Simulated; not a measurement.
# CuI: a relaxation

Aim: relax the cell and atoms of CuI.

Method: DFT PBE+D3(BJ), scalar-relativistic, plane waves, PAW.

### 1 The system as given

It takes space group P-3m1 (No. 164, trigonal). Conventional cell: a = 4.129 Å, b = 4.129 Å, c = 7.478 Å, α = 90.00°, β = 90.00°, γ = 120.00°. Cu (site symmetry 3m) is surrounded by 4 I at 2.58 to 2.68 Å and 3 Cu at 2.74 Å. I (site symmetry 3m) has 4 Cu at 2.58 to 2.68 Å as nearest neighbours.

Structure file:

```
Cu I
1.0
     4.12862    0.00000    0.00000
    -2.06431    3.57549    0.00000
     0.00000    0.00000    7.47811
Cu I
2 2
Direct
  0.66667 0.33333 0.58995
  0.33333 0.66667 0.41005
  0.33333 0.66667 0.75475
  0.66667 0.33333 0.24525
```

The structure comes from the Materials Project (structure only).

### 2 A first look at the start

File input.yaml:

```yaml
crystal:
  lattice:
    - [4.128617935, 0.0, 0.0]
    - [-2.0643089675, 3.5754880142, 0.0]
    - [0.0, 0.0, 7.4781060413]
  atoms:
    - { symbol: Cu, position: [0.66666667, 0.33333333, 0.58995244] }
    - { symbol: Cu, position: [0.33333333, 0.66666667, 0.41004756] }
    - { symbol: I, position: [0.33333333, 0.66666667, 0.75474825] }
    - { symbol: I, position: [0.66666667, 0.33333333, 0.24525175] }
basis:
  ecutwfc: 420
kpoints:
  mp_grid: { grid: [6, 6, 4] }
hamiltonian:
  xc: pbe
  dispersion: d3bj
scf:
  occupations: { method: gaussian, width: 0.1 }
output:
  forces: true
  stress: true
  eigenvalues: true
```

On the command line:

```
dft run input.yaml --threads 2 --pin off --max-ram 5120MiB --backend cpu --events-out ev --progress --plain --runs-dir out
```

Output, shortened:

```text
Warning: RAYON_NUM_THREADS=2 ignored (pool sized by the plan → 2); use --threads N
[...]
Pseudopotentials: kind: paw
Pseudopotential: Cu, paw, valence charge 19, recommended cutoff 420 eV (normal), Cu.paw
Pseudopotential: I, paw, valence charge 17, recommended cutoff 420 eV (normal), I.paw
Functional definition: PBE
[...]
Crystal: 4 atoms, lattice volume = 110.390 Å³
Basis set: ecut = 420 eV, 2125 PW (Γ), exchange–correlation on 60×60×100 points (8 copies of the dense FFT grid, shifted against one another)
Bands: 44, of which v1, the nominal top of the filled ones, is band 36 counted from 1 (35 counted from 0)
Symmetry: 12 space group operations
Space group: P-3m1 (ITA 164), of the structure as read, at distance tolerance 4.8e-5 Å
k-points: 24 of 144
[...]
SCF iter   1: F=—  HF=-28278.144361 eV  |F-HF|=—  |Δ(HF+E_count)|=         —  Δρ=1.08e-3  dr2=1.15e-3  ethr=1.77e-3  ⟨swp⟩=8.5  Hψ=4731  notcnv=0  defer=1
[...]
SCF iter   8: F=-28278.145297 eV  HF=-28278.145297 eV  |F-HF|=3.37e-8  |Δ(HF+E_count)|=   1.10e-7  Δρ=1.01e-5  dr2=8.00e-8  ethr=1.39e-10  ⟨swp⟩=8.4  Hψ=5094  notcnv=0
[...]
SCF converged after 8 iterations
Free energy (F): -28278.145297 eV
[...]
E sigma→0 (E₀):  -28278.145297 eV
Fermi energy:    8.783386 eV
[...]
--- Forces (eV/Å), atoms counted from 1 ---
  atom   1  Cu     0.00000000    -0.00000000     0.05056495
  atom   2  Cu    -0.00000000     0.00000000    -0.05056495
  atom   3  I     -0.00000000    -0.00000000     0.11684585
  atom   4  I      0.00000000     0.00000000    -0.11684585
[...]
--- Stress (GPa, compression-positive) ---
       -1.114492       0.000000       0.000000
        0.000000      -1.114492      -0.000000
        0.000000      -0.000000      -0.536428
  P = ⅓ Tr σ = -0.9218 GPa (-9.218 kbar)
--- Band table (eV; the first three rows and the last of 24) ---
[...]
```

Run time: 1.6 s. Hardware: 2 threads of Intel Xeon 6975P-C (Granite Rapids), shared host; peak memory 0.46 GiB.

Read-out: pressure -0.9 GPa, largest force 0.12 eV/Å, gap on this mesh 1.67 eV. By this gap the next run takes a mesh of 9×9×4 and a smearing of 0.02 eV.

### 3 Full relaxation

input.yaml, as its differences from that of step 2:

```diff
@@ -13,3 +13,3 @@
 kpoints:
-  mp_grid: { grid: [6, 6, 4] }
+  mp_grid: { grid: [9, 9, 4] }
 hamiltonian:
@@ -18,3 +18,3 @@
 scf:
-  occupations: { method: gaussian, width: 0.1 }
+  occupations: { method: gaussian, width: 0.02 }
 output:
@@ -23 +23,10 @@
   eigenvalues: true
+  write_density: true
+  write_potential: true
+  elf: true
+  volumetric_format: npy
+relax:
+  adjacent_minimum: "off"
+  f_tol: 0.005
+  max_steps: 80
+  cell: { stress_tol: 0.05 }
```

On the command line:

```
dft run input.yaml --threads 2 --pin off --max-ram 5120MiB --backend cpu --events-out ev --progress --plain --runs-dir out
```

Output:

```text
Warning: RAYON_NUM_THREADS=2 ignored (pool sized by the plan → 2); use --threads N
Engine: dft, x86_64-unknown-linux-gnu
[... 4 set-up lines as earlier in the session ...]
  parameter kappa = 0.804
  parameter beta = 0.06672455060314922
  exchange = pbe_x(kappa = kappa, mu = beta*pi^2/3)
  correlation = pbe_c(beta = beta)
Crystal: 4 atoms, lattice volume = 110.390 Å³
Basis set: ecut = 420 eV, 2125 PW (Γ), exchange–correlation on 60×60×100 points (8 copies of the dense FFT grid, shifted against one another)
Bands: 44, of which v1, the nominal top of the filled ones, is band 36 counted from 1 (35 counted from 0)
[... 2 set-up lines as earlier in the session ...]
k-points: 43 of 324
Non-local potential: Cu, projectors of the file, l = 0: 3, l = 1: 2, l = 2: 3, l = 3: 1
Non-local potential: I, projectors of the file, l = 0: 2, l = 1: 2, l = 2: 2, l = 3: 2
PAW form: soft (Blöchl's): semilocal exchange-correlation on the pseudo side does not see the compensation charge
PAW one-centre angular grid: Cu, 590 points (default); XC on 64 Gauss nodes
PAW one-centre angular grid: I, 590 points (default); XC on 64 Gauss nodes
Initial density: superposition of atomic densities (neutral atoms: chi_scale 0, normalization atom), corrected by the library's trained network
Initial wavefunctions: pseudopotential atomic-orbital guess
Functional: x = pbe(κ = 0.804, μ = 0.2195149727645171), c = pbe(β = 0.06672455060314922)
SCF iter   1: F=—  HF=-28278.146600 eV  |F-HF|=—  |Δ(HF+E_count)|=         —  Δρ=1.12e-3  dr2=1.20e-3  ethr=1.77e-3  ⟨swp⟩=8.3  Hψ=8511  notcnv=0  defer=1
preconditioner: auto → Resta (q_TF=auto, 2.541 Å⁻¹)  ε∞=6.4  [insulator: Δε(μ)=1.663 eV  Ē_g=9.127 eV  σ=0.020 eV  W_gap=1.00  n_scr=36 (ndim 8)  ℏωp=21.2 eV  f_vac=0.205  D(μ)=0.00/eV (n_scr^D=0)  ε∞_Penn≈6.4]
SCF iter   2: F=—  HF=-28278.147244 eV  |F-HF|=—  |Δ(HF+E_count)|=   6.44e-4  Δρ=6.79e-4  dr2=7.86e-4  ethr=1.67e-6  ⟨swp⟩=2.3  Hψ=3728  notcnv=0  defer=104
SCF iter   3: F=—  HF=-28278.147417 eV  |F-HF|=—  |Δ(HF+E_count)|=   1.73e-4  Δρ=3.76e-4  dr2=1.71e-4  ethr=1.09e-6  ⟨swp⟩=2.0  Hψ=2469  notcnv=0  defer=104
SCF iter   4: F=—  HF=-28278.147536 eV  |F-HF|=—  |Δ(HF+E_count)|=   1.19e-4  Δρ=5.46e-4  dr2=1.78e-4  ethr=2.38e-7  ⟨swp⟩=2.0  Hψ=2618  notcnv=0  defer=104
SCF iter   5: F=—  HF=-28278.147503 eV  |F-HF|=—  |Δ(HF+E_count)|=   3.35e-5  Δρ=1.04e-4  dr2=1.15e-5  ethr=2.38e-7  ⟨swp⟩=2.0  Hψ=2372  notcnv=0  defer=104
SCF iter   6: F=—  HF=-28278.147535 eV  |F-HF|=—  |Δ(HF+E_count)|=   3.18e-5  Δρ=9.26e-5  dr2=6.00e-6  ethr=1.60e-8  ⟨swp⟩=2.0  Hψ=2496  notcnv=0  defer=104
SCF iter   7: F=—  HF=-28278.147535 eV  |F-HF|=—  |Δ(HF+E_count)|=   5.53e-7  Δρ=1.05e-5  dr2=1.82e-7  ethr=8.34e-9  ⟨swp⟩=2.0  Hψ=2476  notcnv=0  defer=104
SCF iter   8: F=-28278.147536 eV  HF=-28278.147536 eV  |F-HF|=4.42e-9  |Δ(HF+E_count)|=   2.17e-7  Δρ=4.74e-6  dr2=2.60e-8  ethr=1.39e-10  ⟨swp⟩=14.9  Hψ=14342  notcnv=0
SCF 1 converged in 8 iterations: F = -28278.147536 eV  dr2 = 2.60e-8
relax step   1: F+E_penalty+E_count = -28278.14753557 eV  Δ(F+E_penalty+E_count) = +0.000e0 eV  max|allowed force component| = 1.159e-1 eV/Å  Δτ_max = 0.0000 Å  P = -0.937 GPa  Ω = 110.390 Å³  (8 SCF iters, dr2 threshold 1.00e-7 eV, accepted)
Crystal: 4 atoms, lattice volume = 103.255 Å³
Basis set: ecut = 420 eV, 2005 PW (Γ), exchange–correlation on 60×60×100 points (8 copies of the dense FFT grid, shifted against one another)
Initial density: handed on by an earlier stage of this run
Initial wavefunctions: those handed on with the density
iter 1 solved again at ethr=2.78e-4 eV; its pass at ethr=3.10e-3 eV (dr2=2.00e-1 eV) is discarded
SCF iter   1: F=—  HF=-28278.232193 eV  |F-HF|=—  |Δ(HF+E_count)|=         —  Δρ=7.65e-3  dr2=2.05e-1  ethr=2.78e-4  ⟨swp⟩=1.9  Hψ=9617  notcnv=0
preconditioner: auto → Resta (q_TF=auto, 2.569 Å⁻¹)  ε∞=6.5  [insulator: Δε(μ)=1.569 eV  Ē_g=9.355 eV  σ=0.020 eV  W_gap=1.00  n_scr=34 (ndim 8)  ℏωp=21.9 eV  f_vac=0.143  D(μ)=0.00/eV (n_scr^D=0)  ε∞_Penn≈6.5]
SCF iter   2: F=—  HF=-28278.195567 eV  |F-HF|=—  |Δ(HF+E_count)|=   3.66e-2  Δρ=4.27e-3  dr2=3.61e-2  ethr=2.78e-4  ⟨swp⟩=3.1  Hψ=2657  notcnv=0
SCF iter   3: F=—  HF=-28278.193821 eV  |F-HF|=—  |Δ(HF+E_count)|=   1.75e-3  Δρ=5.63e-3  dr2=2.26e-2  ethr=5.02e-5  ⟨swp⟩=3.6  Hψ=3947  notcnv=0
SCF iter   4: F=—  HF=-28278.187921 eV  |F-HF|=—  |Δ(HF+E_count)|=   5.90e-3  Δρ=1.23e-3  dr2=1.41e-3  ethr=3.14e-5  ⟨swp⟩=2.4  Hψ=3038  notcnv=0  defer=105
SCF iter   5: F=—  HF=-28278.187880 eV  |F-HF|=—  |Δ(HF+E_count)|=   4.11e-5  Δρ=2.39e-4  dr2=1.98e-4  ethr=1.96e-6  ⟨swp⟩=2.7  Hψ=3058  notcnv=0  defer=105
SCF iter   6: F=—  HF=-28278.187931 eV  |F-HF|=—  |Δ(HF+E_count)|=   5.13e-5  Δρ=1.44e-4  dr2=2.08e-5  ethr=2.75e-7  ⟨swp⟩=2.0  Hψ=2477  notcnv=0  defer=105
SCF iter   7: F=—  HF=-28278.187955 eV  |F-HF|=—  |Δ(HF+E_count)|=   2.40e-5  Δρ=2.93e-5  dr2=1.32e-6  ethr=2.89e-8  ⟨swp⟩=2.0  Hψ=2561  notcnv=0  defer=105
SCF iter   8: F=—  HF=-28278.187957 eV  |F-HF|=—  |Δ(HF+E_count)|=   1.85e-6  Δρ=2.59e-5  dr2=5.96e-7  ethr=5.56e-10  ⟨swp⟩=15.0  Hψ=17576  notcnv=0
SCF iter   9: F=-28278.187958 eV  HF=-28278.187958 eV  |F-HF|=4.78e-8  |Δ(HF+E_count)|=   7.81e-7  Δρ=5.64e-6  dr2=3.45e-8  ethr=5.56e-10  ⟨swp⟩=11.8  Hψ=13917  notcnv=0
SCF 2 converged in 9 iterations: F = -28278.187958 eV  dr2 = 3.45e-8
relax step   2: F+E_penalty+E_count = -28278.18795796 eV  Δ(F+E_penalty+E_count) = -4.042e-2 eV  max|allowed force component| = 5.312e-2 eV/Å  Δτ_max = 0.1031 Å  P = -0.315 GPa  Ω = 103.255 Å³  energy of the carried Pulay correction = +2.068e-3 eV  (9 SCF iters, dr2 threshold 4.00e-7 eV, accepted)
Crystal: 4 atoms, lattice volume = 101.326 Å³
Basis set: ecut = 420 eV, 1979 PW (Γ), exchange–correlation on 60×60×100 points (8 copies of the dense FFT grid, shifted against one another)
iter 1 solved again at ethr=1.71e-5 eV; its pass at ethr=3.10e-3 eV (dr2=1.23e-2 eV) is discarded
SCF iter   1: F=—  HF=-28278.193063 eV  |F-HF|=—  |Δ(HF+E_count)|=         —  Δρ=1.91e-3  dr2=1.25e-2  ethr=1.71e-5  ⟨swp⟩=2.6  Hψ=10672  notcnv=0
preconditioner: auto → Resta (q_TF=auto, 2.577 Å⁻¹)  ε∞=6.6  [insulator: Δε(μ)=1.600 eV  Ē_g=9.357 eV  σ=0.020 eV  W_gap=1.00  n_scr=34 (ndim 8)  ℏωp=22.1 eV  f_vac=0.132  D(μ)=0.00/eV (n_scr^D=0)  ε∞_Penn≈6.6]
SCF iter   2: F=—  HF=-28278.190866 eV  |F-HF|=—  |Δ(HF+E_count)|=   2.20e-3  Δρ=1.11e-3  dr2=2.46e-3  ethr=1.71e-5  ⟨swp⟩=2.8  Hψ=2378  notcnv=0
SCF iter   3: F=—  HF=-28278.190848 eV  |F-HF|=—  |Δ(HF+E_count)|=   1.84e-5  Δρ=1.46e-3  dr2=1.39e-3  ethr=3.42e-6  ⟨swp⟩=2.5  Hψ=3508  notcnv=0
SCF iter   4: F=—  HF=-28278.190477 eV  |F-HF|=—  |Δ(HF+E_count)|=   3.70e-4  Δρ=3.83e-4  dr2=1.11e-4  ethr=1.93e-6  ⟨swp⟩=2.0  Hψ=3507  notcnv=0
SCF iter   5: F=—  HF=-28278.190486 eV  |F-HF|=—  |Δ(HF+E_count)|=   8.53e-6  Δρ=2.15e-4  dr2=7.24e-5  ethr=1.54e-7  ⟨swp⟩=2.0  Hψ=3096  notcnv=0
SCF iter   6: F=—  HF=-28278.190476 eV  |F-HF|=—  |Δ(HF+E_count)|=   1.02e-5  Δρ=3.12e-5  dr2=2.84e-6  ethr=1.01e-7  ⟨swp⟩=2.0  Hψ=3079  notcnv=0
SCF iter   7: F=-28278.190478 eV  HF=-28278.190477 eV  |F-HF|=2.97e-7  |Δ(HF+E_count)|=   1.84e-6  Δρ=1.44e-5  dr2=3.22e-7  ethr=5.56e-10  ⟨swp⟩=9.4  Hψ=14854  notcnv=0
SCF 3 converged in 7 iterations: F = -28278.190478 eV  dr2 = 3.22e-7
relax step   3: F+E_penalty+E_count = -28278.19047773 eV  Δ(F+E_penalty+E_count) = -2.520e-3 eV  max|allowed force component| = 2.437e-2 eV/Å  Δτ_max = 0.0246 Å  P = +0.130 GPa  Ω = 101.326 Å³  energy of the carried Pulay correction = +2.651e-3 eV  (7 SCF iters, dr2 threshold 4.00e-7 eV, accepted)
[... 11 lines left out ...]
relax step   4: F+E_penalty+E_count = -28278.19073242 eV  Δ(F+E_penalty+E_count) = -2.547e-4 eV  max|allowed force component| = 6.859e-3 eV/Å  Δτ_max = 0.0118 Å  P = +0.035 GPa  Ω = 102.053 Å³  energy of the carried Pulay correction = +2.430e-3 eV  (7 SCF iters, dr2 threshold 8.29e-8 eV, accepted)
[... 11 lines left out ...]
relax step   5: F+E_penalty+E_count = -28278.19075379 eV  Δ(F+E_penalty+E_count) = -2.137e-5 eV  max|allowed force component| = 3.259e-3 eV/Å  Δτ_max = 0.0020 Å  P = -0.016 GPa  Ω = 102.075 Å³  energy of the carried Pulay correction = +2.423e-3 eV  (7 SCF iters, dr2 threshold 2.94e-9 eV, accepted)
Basis set: ecut = 420 eV, 1979 PW (Γ), exchange–correlation on 60×60×96 points (8 copies of the dense FFT grid, shifted against one another)
Initial wavefunctions: pseudopotential atomic-orbital guess (no wavefunctions were taken with the density)
iter 1 solved again at ethr=4.41e-7 eV; its pass at ethr=3.10e-3 eV (dr2=3.17e-4 eV) is discarded
SCF iter   1: F=—  HF=-28278.187887 eV  |F-HF|=—  |Δ(HF+E_count)|=         —  Δρ=1.37e-4  dr2=3.36e-6  ethr=4.41e-7  ⟨swp⟩=3.2  Hψ=13329  notcnv=0
preconditioner: auto → Resta (q_TF=auto, 2.574 Å⁻¹)  ε∞=6.6  [insulator: Δε(μ)=1.615 eV  Ē_g=9.319 eV  σ=0.020 eV  W_gap=1.00  n_scr=34 (ndim 8)  ℏωp=22.1 eV  f_vac=0.141  D(μ)=0.00/eV (n_scr^D=0)  ε∞_Penn≈6.6]
SCF iter   2: F=—  HF=-28278.187896 eV  |F-HF|=—  |Δ(HF+E_count)|=   9.29e-6  Δρ=2.09e-4  dr2=2.75e-5  ethr=4.66e-9  ⟨swp⟩=2.1  Hψ=3443  notcnv=0
SCF iter   3: F=—  HF=-28278.187898 eV  |F-HF|=—  |Δ(HF+E_count)|=   1.72e-6  Δρ=1.22e-4  dr2=6.93e-6  ethr=4.66e-9  ⟨swp⟩=2.7  Hψ=3535  notcnv=0
SCF iter   4: F=—  HF=-28278.187894 eV  |F-HF|=—  |Δ(HF+E_count)|=   3.78e-6  Δρ=1.10e-5  dr2=4.21e-8  ethr=4.66e-9  ⟨swp⟩=2.0  Hψ=3440  notcnv=0
SCF iter   5: F=—  HF=-28278.187894 eV  |F-HF|=—  |Δ(HF+E_count)|=   1.56e-7  Δρ=4.77e-6  dr2=5.88e-9  ethr=5.85e-11  ⟨swp⟩=2.0  Hψ=3440  notcnv=0
SCF iter   6: F=—  HF=-28278.187894 eV  |F-HF|=—  |Δ(HF+E_count)|=   6.77e-9  Δρ=6.84e-7  dr2=1.49e-10  ethr=8.17e-12  ⟨swp⟩=2.0  Hψ=2584  notcnv=0
SCF iter   7: F=-28278.187894 eV  HF=-28278.187894 eV  |F-HF|=0.00e0  |Δ(HF+E_count)|=  3.17e-10  Δρ=9.22e-8  dr2=9.04e-12  ethr=1.00e-12  ⟨swp⟩=7.1  Hψ=9828  notcnv=0
SCF 6 converged in 7 iterations: F = -28278.187894 eV  dr2 = 9.04e-12
relax step   6: F+E_penalty+E_count = -28278.18789418 eV  Δ(F+E_penalty+E_count) = +2.860e-3 eV  max|allowed force component| = 3.263e-3 eV/Å  Δτ_max = 0.0000 Å  P = -0.006 GPa  Ω = 102.075 Å³  stress off target by 9.27e-3 GPa  SCF on the basis re-selected at this cell (its energy is not comparable with the rows above)  (7 SCF iters)
basis re-selected at this cell: Δ(F+E_penalty+E_count) = +2.860e-3 eV, ΔP = +0.009 GPa vs the last step (what re-selecting the basis moved, of the pressure what is left beyond the Pulay correction that the steps carried, after the strain that the cell walked since its last selection, with what the two solves' SCF thresholds leave and, on support functions, any second-order correction that the steps lacked; it is no measure of the basis error at this ecutwfc). The dense FFT grid was sized anew with the basis: this SCF ran on 30×30×48 points, the steps before it on 30×30×50, so part of this shift can come from that change (see relax.cell in the input reference). This SCF's stress stands 9.27e-3 GPa from its target on what of the cell is left free (relax.cell.stress_tol is 5.00e-2 GPa) and its largest allowed force component is 3.26e-3 eV/Å (relax.f_tol is 5.00e-3 eV/Å): within both
SCF converged after 7 iterations
Free energy (F): -28278.187894 eV
Harris-Foulkes:  -28278.187894 eV  (|F-HF|=0.00e0)
Internal energy: -28278.187894 eV  (E = F + TS)
E sigma→0 (E₀):  -28278.187894 eV
Fermi energy:    9.861137 eV
--- Per-component energies (eV) ---
  E_band       = -1662.477551
  E_kinetic    = 980.138514
  E_local      = -16503.593184  (includes V_loc(G=0)·N_el)
  E_nonlocal   = 622.549891
  E_hartree    = 7749.629247
  E_xc         = -432.355046
  E_vxc        = -484.596737  (∫ρ·V_xc dr)
  E_paw        = -12979.765562  (= ΣΔE_a)
  E_vpaw       = -1776.234884  (= ΣTr[D̂ρ^β])
  E_aug_tail   = 0.000528  (compensation charges beyond the density's cutoff)
  E_ewald      = -7713.278267
  E_disp       = -1.514016  (pairwise vdW)
  E_smearing   = -0.000000  (= −TS)
  E_closure    = 0.000000  (closes the sum)
  Σ components = -28278.187894   (vs F -28278.187894, Δ=0.00e0)
--- Forces (eV/Å), atoms counted from 1 ---
  atom   1  Cu     0.00000000     0.00000000     0.00218026
  atom   2  Cu    -0.00000000     0.00000000    -0.00218026
  atom   3  I      0.00000000    -0.00000000    -0.00326343
  atom   4  I     -0.00000000     0.00000000     0.00326343
  max |Σ_I F_I| component: 9.25e-18 eV/Å
--- Stress (GPa, compression-positive) ---
       -0.009265      -0.000000       0.000000
        0.000000      -0.009265       0.000000
        0.000000       0.000000      -0.000966
  P = ⅓ Tr σ = -0.0065 GPa (-0.065 kbar)
--- Band table (eV; the first three rows and the last of 43) ---
  k-point 0: bands = ["-102.5124", "-102.5093", "-59.9741", "-59.9662", "-59.9003", "-59.9003", "-59.8857", "-59.8857", "-36.3961", "-36.3960", "-36.3763", "-36.3763", "-36.3758", "-36.3758", "-36.3241", "-36.3241", "-36.3241", "-36.3241", "-4.8898", "-4.2492", "3.0501", "5.3219", "5.6446", "5.6446", "5.9338", "5.9338", "6.8443", "6.8443", "7.3047", "7.5553", "7.5553", "8.6339", "8.6430", "8.6430", "9.0539", "9.0539", "10.6682", "12.1877", "13.8860", "14.8546", "14.8546", "15.3897", "15.3897", "17.8260"]
  k-point 1: bands = ["-102.5124", "-102.5093", "-59.9741", "-59.9662", "-59.9003", "-59.9003", "-59.8857", "-59.8857", "-36.3961", "-36.3959", "-36.3763", "-36.3763", "-36.3758", "-36.3758", "-36.3241", "-36.3241", "-36.3241", "-36.3241", "-4.8091", "-4.3549", "3.3599", "4.9862", "5.6143", "5.6143", "5.9621", "5.9621", "6.8617", "6.8617", "7.3112", "7.5534", "7.5534", "8.2270", "8.6849", "8.6849", "8.9894", "8.9894", "11.4563", "12.2270", "13.6329", "14.6741", "14.6741", "15.4959", "15.4959", "17.1115"]
  k-point 2: bands = ["-102.5124", "-102.5093", "-59.9741", "-59.9662", "-59.9003", "-59.9003", "-59.8857", "-59.8857", "-36.3962", "-36.3959", "-36.3763", "-36.3763", "-36.3759", "-36.3759", "-36.3241", "-36.3241", "-36.3241", "-36.3241", "-4.6335", "-4.5550", "4.0128", "4.2942", "5.5887", "5.5887", "5.9854", "5.9854", "6.8798", "6.8798", "7.3186", "7.5511", "7.5511", "7.9777", "8.7611", "8.7611", "8.8904", "8.8904", "12.1855", "12.2446", "13.4702", "14.5597", "14.5597", "15.5122", "15.5122", "16.3524"]
  k-point 42: bands = ["-102.5108", "-102.5108", "-59.9709", "-59.9709", "-59.9022", "-59.8924", "-59.8924", "-59.8840", "-36.3954", "-36.3954", "-36.3766", "-36.3763", "-36.3763", "-36.3760", "-36.3235", "-36.3235", "-36.3235", "-36.3234", "-3.9642", "-3.9642", "3.7559", "3.7559", "4.5820", "4.9031", "5.6796", "5.6796", "6.7376", "6.7887", "7.0066", "7.0066", "7.4580", "7.4580", "7.5308", "7.9940", "7.9940", "8.2711", "12.1278", "12.1278", "13.0580", "14.9338", "16.0497", "16.0497", "17.3604", "17.6564"]
--- Relaxed structure (5 steps of the walk, 5 accepted, 1 SCFs on fresh bases) ---
  F+E_penalty+E_count = -28278.18789418 eV   max|allowed force component| = 3.263e-3 eV/Å   (the final SCF, on the basis selected at the relaxed cell)
  cell:  # Å, volume = 102.0749 Å³
    - [4.072478440135774, -2.192807231915917e-34, -1.933016384670523e-17]
    - [-2.036239220067887, 3.526869785522005, 9.665081923352617e-18]
    - [-3.501244661477078e-17, 4.003074087575809e-33, 7.106744572982587]
  atoms:
    - { symbol: Cu, position: [0.6666666666666666, 0.3333333333333333, 0.5939541606431011] }
    - { symbol: Cu, position: [0.3333333333333333, 0.6666666666666666, 0.40604583935689864] }
    - { symbol: I, position: [0.3333333333333333, 0.6666666666666666, 0.7705153888319629] }
    - { symbol: I, position: [0.6666666666666666, 0.3333333333333333, 0.22948461116803692] }
```

Wall time 19 s (2 threads of Intel Xeon 6975P-C (Granite Rapids), shared host); peak memory 0.56 GiB.

Step by step:

```csv
step,energy from step 1 (eV/cell),largest force component (eV/Å),pressure (GPa),volume (Å³)
1,0.0000,0.1159,-0.94,110.39
2,-0.0404,0.0531,-0.31,103.25
3,-0.0429,0.0244,0.13,101.33
4,-0.0432,0.0069,0.03,102.05
5,-0.0432,0.0033,-0.02,102.07
6,-0.0404,0.0033,-0.01,102.07
```

Step 1 is the start. Step 6 repeats the geometry before it on a plane-wave basis chosen anew for that cell, so its energy need not be comparable with the rows above.

|  | before | after | change |
| --- | --- | --- | --- |
| a (Å) | 4.129 | 4.072 | -1.4 % |
| b (Å) | 4.129 | 4.072 | -1.4 % |
| c (Å) | 7.478 | 7.107 | -5.0 % |
| volume (Å³/atom) | 27.60 | 25.52 | -7.5 % |
| shortest distance (Å) | 2.578 | 2.590 | +0.5 % |
| space group (0.01 Å) | P-3m1 | P-3m1 | same |

Forces and stress were held to the start's 12 operations: a distortion of lower symmetry was not tested.

Density in a lattice plane of the grid's cell (edges 4.07 and 7.11 Å, at 0.333 of the third edge), which holds Cu and I.

Ten even steps from ' ' (0.02 e/Å³) to '@' (53.43 e/Å³):
```
                            
                            
                            
                            
                            
                            
                ..--::      
                --@@%%..    
                ..==--..    
                            
                            
                            
                            
                  ....      
                ..--::..    
                ..::::..    
                            
                            
                            
                            
```
Columns run along the first of these edges and rows up along the second, over one cell in 14 and 20 even steps from the bottom left corner. Atoms in the plane (fractional): Cu at (0.67, 0.59), I at (0.67, 0.23).

ELF in the same plane.

Values, 12 rows by 6 columns:
```
0.34 0.62 0.34 0.04 0.02 0.04
0.67 0.74 0.67 0.17 0.08 0.17
0.64 0.68 0.64 0.19 0.15 0.19
0.37 0.58 0.37 0.16 0.34 0.16
0.18 0.23 0.18 0.23 0.92 0.23
0.17 0.16 0.17 0.16 0.20 0.16
0.18 0.15 0.18 0.40 0.44 0.40
0.37 0.14 0.37 0.59 0.48 0.59
0.64 0.12 0.64 0.51 0.42 0.51
0.67 0.07 0.67 0.63 0.31 0.63
0.34 0.02 0.35 0.75 0.70 0.75
0.03 0.06 0.03 0.19 0.45 0.19
```
Columns run along the first of these edges and rows up along the second, over one cell in 6 and 12 even steps from the bottom left corner. Atoms in the plane (fractional): Cu at (0.67, 0.59), I at (0.67, 0.23).

Both are smooth fields of the valence electrons: close to the nuclei they are not physical.

The highest ELF values outside the cores: 0.76 beside I, off the lines to its neighbours, 1.3 Å from I.

(Part 1 of 2 ends here.)
